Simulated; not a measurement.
**Al4Ni3Pt: properties of a relaxed candidate**

This session takes a relaxed cell of Al4Ni3Pt and sets out to compute bands, density of states and charges, tighten the relaxation, test it by its phonons and repeat the electronic structure at other levels of theory.

Computed with an electronic-structure code (DFT PBE, scalar-relativistic, plane waves, PAW, unless a step names another level, unless a step's input says otherwise).

1 further run of the same task is left out (set aside as unsound or not needed).

### 1 The structure to begin with

It takes space group P4/mmm (No. 123, tetragonal). The conventional cell has a = 5.875 Å, b = 5.875 Å, c = 2.968 Å, α = 90.00°, β = 90.00°, γ = 90.00°. Around Al (site symmetry m2m) lie 6 Ni at 2.49 to 2.55 Å and 2 Pt at 2.62 Å and 2 Al at 2.82 Å. Ni (site symmetry mmm) has 8 Al at 2.55 Å as nearest neighbours. Ni (site symmetry 4/mmm) has 8 Al at 2.49 Å as nearest neighbours. Around Pt (site symmetry 4/mmm) lie 8 Al at 2.62 Å and 4 Ni at 2.94 Å and 2 Pt at 2.97 Å.

As a file:

```xyz
8
Lattice="5.8752 0.0000 0.0000 0.0000 5.8752 0.0000 0.0000 0.0000 2.9682" Properties=species:S:1:pos:R:3 pbc="T T T"
Al    4.3484    1.5269    1.4841
Al    4.3484    4.3484    1.4841
Al    1.5269    1.5269    1.4841
Al    1.5269    4.3484    1.4841
Ni    0.0000    2.9376    0.0000
Ni    2.9376    2.9376    0.0000
Ni    2.9376    0.0000    0.0000
Pt    0.0000    0.0000    0.0000
```

The cell was relaxed beforehand at this level, from a generated guess; it is a trial structure. At a tolerance of 0.05 Å it has space group P4/mmm (No. 123); it has 12.81 Å³/atom, an uncorrected energy of -0.71 eV/atom over the elements.

### 2 Bands, states and charges

Input file input.yaml:

```yaml
crystal:
  lattice:
    - [5.8752370891, 0.0, 0.0]
    - [0.0, 5.8752370891, 0.0]
    - [0.0, 0.0, 2.9682233474]
  atoms:
    - { symbol: Al, position: [0.7401163094, 0.2598836906, 0.5] }
    - { symbol: Al, position: [0.7401163094, 0.7401163094, 0.5] }
    - { symbol: Al, position: [0.2598836906, 0.2598836906, 0.5] }
    - { symbol: Al, position: [0.2598836906, 0.7401163094, 0.5] }
    - { symbol: Ni, position: [0.0, 0.5, 0.0] }
    - { symbol: Ni, position: [0.5, 0.5, 0.0] }
    - { symbol: Ni, position: [0.5, 0.0, 0.0] }
    - { symbol: Pt, position: [0.0, 0.0, 0.0] }
basis:
  ecutwfc: 420
kpoints:
  mp_grid: { grid: [6, 6, 14] }
  band_path:
    path:
      - [[0.0, 0.0, 0.0], [0.0, 0.5, 0.0], [0.5, 0.5, 0.0], [0.0, 0.0, 0.0], [0.0, 0.0, 0.5], [0.0, 0.5, 0.5], [0.5, 0.5, 0.5], [0.0, 0.0, 0.5]]
      - [[0.0, 0.5, 0.0], [0.0, 0.5, 0.5]]
      - [[0.5, 0.5, 0.0], [0.5, 0.5, 0.5]]
    npoints: 14
hamiltonian:
  xc: pbe
scf:
  occupations: { method: gaussian, width: 0.1 }
  n_extra_bands: 20
output:
  forces: true
  stress: true
  eigenvalues: true
  populations: true
  dos: { projected: true, de: 0.02, nscf_kmesh: { grid: [8, 8, 17] } }
  bader: true
  write_density: true
  write_potential: true
  elf: true
  volumetric_format: npy
```

The run is started by

```
$ dft run input.yaml --threads 1 --pin off --max-ram 2560MiB --backend cpu --events-out ev --progress --plain --runs-dir out
```

The program printed (excerpt; [...] marks lines left out):

```text
Warning: RAYON_NUM_THREADS=1 ignored (pool sized by the plan → 1); use --threads N
scf.n_extra_bands = 20 over 42 filled bands (N_el = 84.0): the run solves 62 bands
[...]
Pseudopotentials: kind: paw
Pseudopotential: Al, paw, valence charge 3, recommended cutoff 420 eV (normal), Al.paw
Pseudopotential: Ni, paw, valence charge 18, recommended cutoff 420 eV (normal), Ni.paw
Pseudopotential: Pt, paw, valence charge 18, recommended cutoff 420 eV (normal), Pt.paw
Functional definition: PBE
[...]
Crystal: 8 atoms, lattice volume = 102.458 Å³
Basis set: ecut = 420 eV, 1965 PW (Γ), exchange–correlation on 80×80×40 points (8 copies of the dense FFT grid, shifted against one another)
[...]
        0.000000       0.000000       0.019483
  P = ⅓ Tr σ = 0.0010 GPa (0.010 kbar)
--- Band table (eV; the first three rows and the last of 80) ---
[...]
--- Löwdin populations: 8 sites ---
  site symbol       q [e]
     0     Al      3.2637
     1     Al      3.2637
     2     Al      3.2637
     3     Al      3.2637
     4     Ni     17.5020
     5     Ni     17.5203
     6     Ni     17.5020
     7     Pt     17.7228
  spilling = 0.008311 (of n_electrons = 84.000000)
--- Bader charges: 8 sites ---
  site symbol  charge [e]  shift [e]
     0     Al      1.7299     0.0004
     1     Al      1.7299     0.0004
     2     Al      1.7299     0.0004
     3     Al      1.7299     0.0004
     4     Ni     -1.3329     0.0009
     5     Ni     -1.8591     0.0002
     6     Ni     -1.3329     0.0009
     7     Pt     -2.3948     0.0001
  estimated error of the sums over rays = 5.7e-4 e
```

It took 4.1 min on 1 thread of AMD EPYC 7R43 (Zen 3), shared host; peak memory 0.8 GiB.

By site:

```
atom  Löwdin electrons  Bader charge (e)  Bader volume (Å³)
 Al1              3.26             +1.73                6.6
 Al2              3.26             +1.73                6.6
 Al3              3.26             +1.73                6.6
 Al4              3.26             +1.73                6.6
 Ni5             17.50             -1.33               16.8
 Ni6             17.52             -1.86               18.2
 Ni7             17.50             -1.33               16.8
 Pt8             17.72             -2.39               24.3
```

The Löwdin counts miss 0.70 of the 84 electrons, which the atomic orbitals do not span, so they are no charges.

bands.tsv at the labelled points (eV, zero at the Fermi level; the bands nearest the Fermi level):

| point | band 39 | band 40 | band 41 | band 42 | band 43 | band 44 | band 45 | band 46 |
| --- | --- | --- | --- | --- | --- | --- | --- | --- |
| Γ | -1.50 | -1.50 | -1.02 | -0.70 | -0.55 | 1.35 | 2.74 | 4.68 |
| X | -1.56 | -1.53 | -0.77 | -0.60 | 0.51 | 1.07 | 4.42 | 4.51 |
| M | -1.76 | -1.71 | 0.71 | 0.84 | 0.84 | 2.06 | 2.23 | 2.23 |
| Γ | -1.50 | -1.50 | -1.02 | -0.70 | -0.55 | 1.35 | 2.74 | 4.68 |
| Z | -1.03 | -1.00 | -0.97 | -0.71 | 1.05 | 1.66 | 1.92 | 1.92 |
| R | -0.82 | -0.64 | -0.53 | -0.49 | -0.27 | -0.25 | 1.28 | 1.59 |
| A | -1.40 | -1.07 | -0.81 | -0.64 | -0.64 | -0.33 | 4.51 | 4.54 |
| Z | -1.03 | -1.00 | -0.97 | -0.71 | 1.05 | 1.66 | 1.92 | 1.92 |
| X | -1.56 | -1.53 | -0.77 | -0.60 | 0.51 | 1.07 | 4.42 | 4.51 |
| R | -0.82 | -0.64 | -0.53 | -0.49 | -0.27 | -0.25 | 1.28 | 1.59 |
| M | -1.76 | -1.71 | 0.71 | 0.84 | 0.84 | 2.06 | 2.23 | 2.23 |
| A | -1.40 | -1.07 | -0.81 | -0.64 | -0.64 | -0.33 | 4.51 | 4.54 |

Counts of states by energy window (eV from the Fermi level), total and by projection:

```csv
from,to,total,Al 3s,Al 3p,Ni 4s,Ni 3d,Pt 5d
-8,-7,2.06,0.65,0.77,0.17,0.08,0.29
-7,-6,2.93,0.77,0.77,0.09,0.25,0.94
-6,-5,4.05,0.46,1.09,0.18,0.41,1.81
-5,-4,5.34,0.30,1.27,0.15,1.13,2.35
-4,-3,6.47,0.18,1.64,0.09,2.65,1.79
-3,-2,13.59,0.10,1.24,0.18,10.74,1.04
-2,-1,10.21,0.03,0.58,0.07,8.90,0.38
-1,0,4.55,0.12,0.90,0.13,2.84,0.40
0,1,2.44,0.17,0.94,0.07,0.85,0.20
1,2,1.68,0.17,0.55,0.24,0.33,0.08
2,3,3.18,0.81,0.68,0.45,0.49,0.13
3,4,3.53,1.05,1.09,0.32,0.37,0.13
4,5,3.15,0.69,1.32,0.29,0.24,0.07
5,6,3.77,0.43,1.95,0.37,0.23,0.08
```

A further 35 or so states lie below the table's range.

Density in a lattice plane of the grid's cell (edges 5.88 and 5.88 Å, at 0.000 of the third edge), which holds Ni and Pt.

Ten even steps from '0' (0.20 e/Å³) to '9' (60.75 e/Å³):
```
110000000002420000000001
000000000000000000000000
000000000000000000000000
000000000000000000000000
000000000000000000000000
000000000000000000000000
000000000000000000000000
000000000000000000000000
420000000002420000000002
951000000015951000000015
420000000002420000000002
000000000000000000000000
000000000000000000000000
000000000000000000000000
000000000000000000000000
000000000000000000000000
000000000000000000000000
000000000000000000000000
110000000002420000000001
111000000015951000000011
```
Columns run along the first of these edges and rows up along the second, over one cell in 24 and 20 even steps from the bottom left corner. Atoms in the plane (fractional): Ni at (0.00, 0.50), Ni at (0.50, 0.50), Ni at (0.50, 0.00), Pt at (0.00, 0.00).

ELF in the same plane.

Ten even steps from ' ' (0.15) to '@' (0.73):
```
@@%%##++::::::..    ::++**++::    ..::::::++##%%
%%##++--::----::    ..::::::..    ::----::--++##
==----::--------::..          ..::--------::----
::::::----========--::......::--========----::::
::::----============----::----============----::
  ....--======++==--::......::--==++======--....
      ..::======--..          ..--======::..    
::::..  ..--==--..  ..::::::..  ..--==--..  ..::
**++::..  ::--::  ..::++**++::..  ::--::  ..::++
@@##--..  ..::..  ..--##@@##--..  ..::..  ..--##
**++::..  ::--::  ..::++**++::..  ::--::  ..::++
::::..  ..--==--..  ..::::::..  ..--==--..  ..::
      ..::======--..          ..--======::..    
  ....--======++==--::......::--==++======--....
::::----============----::----============----::
::::::----========--::......::--========----::::
==----::--------::..          ..::--------::----
%%##++--::----::    ..::::::..    ::----::--++##
@@%%##++::::::..    ::++**++::    ..::::::++##%%
%%@@%%**--::::..  ..--##@@##--..  ..::::--**%%@@
```
Columns run along the first of these edges and rows up along the second, over one cell in 24 and 20 even steps from the bottom left corner. Atoms in the plane (fractional): Ni at (0.00, 0.50), Ni at (0.50, 0.50), Ni at (0.50, 0.00), Pt at (0.00, 0.00).

Both are smooth fields of the valence electrons: close to the nuclei they are not physical.

The highest ELF values outside the cores: 0.54 on the Al–Al line, 1.2 Å from Al; 0.53 on the Al–Ni line, 1.0 Å from Al.

### 3 The same system, input altered

Input file input.yaml:

```yaml
crystal:
  lattice:
    - [5.8752370891, 0.0, 0.0]
    - [0.0, 5.8752370891, 0.0]
    - [0.0, 0.0, 2.9682233474]
  atoms:
    - { symbol: Al, position: [0.7401163094, 0.2598836906, 0.5] }
    - { symbol: Al, position: [0.7401163094, 0.7401163094, 0.5] }
    - { symbol: Al, position: [0.2598836906, 0.2598836906, 0.5] }
    - { symbol: Al, position: [0.2598836906, 0.7401163094, 0.5] }
    - { symbol: Ni, position: [0.0, 0.5, 0.0] }
    - { symbol: Ni, position: [0.5, 0.5, 0.0] }
    - { symbol: Ni, position: [0.5, 0.0, 0.0] }
    - { symbol: Pt, position: [0.0, 0.0, 0.0] }
basis:
  ecutwfc: 420
kpoints:
  mp_grid: { grid: [6, 6, 14], kspacing: 0.3 }
hamiltonian:
  xc: pbe
scf:
  occupations: { method: gaussian, width: 0.1 }
  max_iter: 100
output:
  forces: true
  eigenvalues: true
  stress: true
```

The run is started by

```
$ dft run input.yaml --threads 1 --pin off --max-ram 2560MiB --backend cpu --events-out ev --progress --plain --runs-dir out
```

The program printed:

```text
Error: invalid value for `kpoints.mp_grid.kspacing`: mutually exclusive with `grid` — set one or the other
```

Run time: 0.16 s. Hardware: 1 thread of AMD EPYC 7R43 (Zen 3), shared host; peak memory 0.099 GiB.

### 4 What went wrong

The run ended at the input check. It says: «invalid value for `kpoints.mp_grid.kspacing`: mutually exclusive with `grid` — set one or the other»

In the input, kpoints.mp_grid.kspacing is 0.3. The mesh can't be built from what was typed.

Fix: delete kpoints.mp_grid.kspacing.

[end of part 1 of 3]
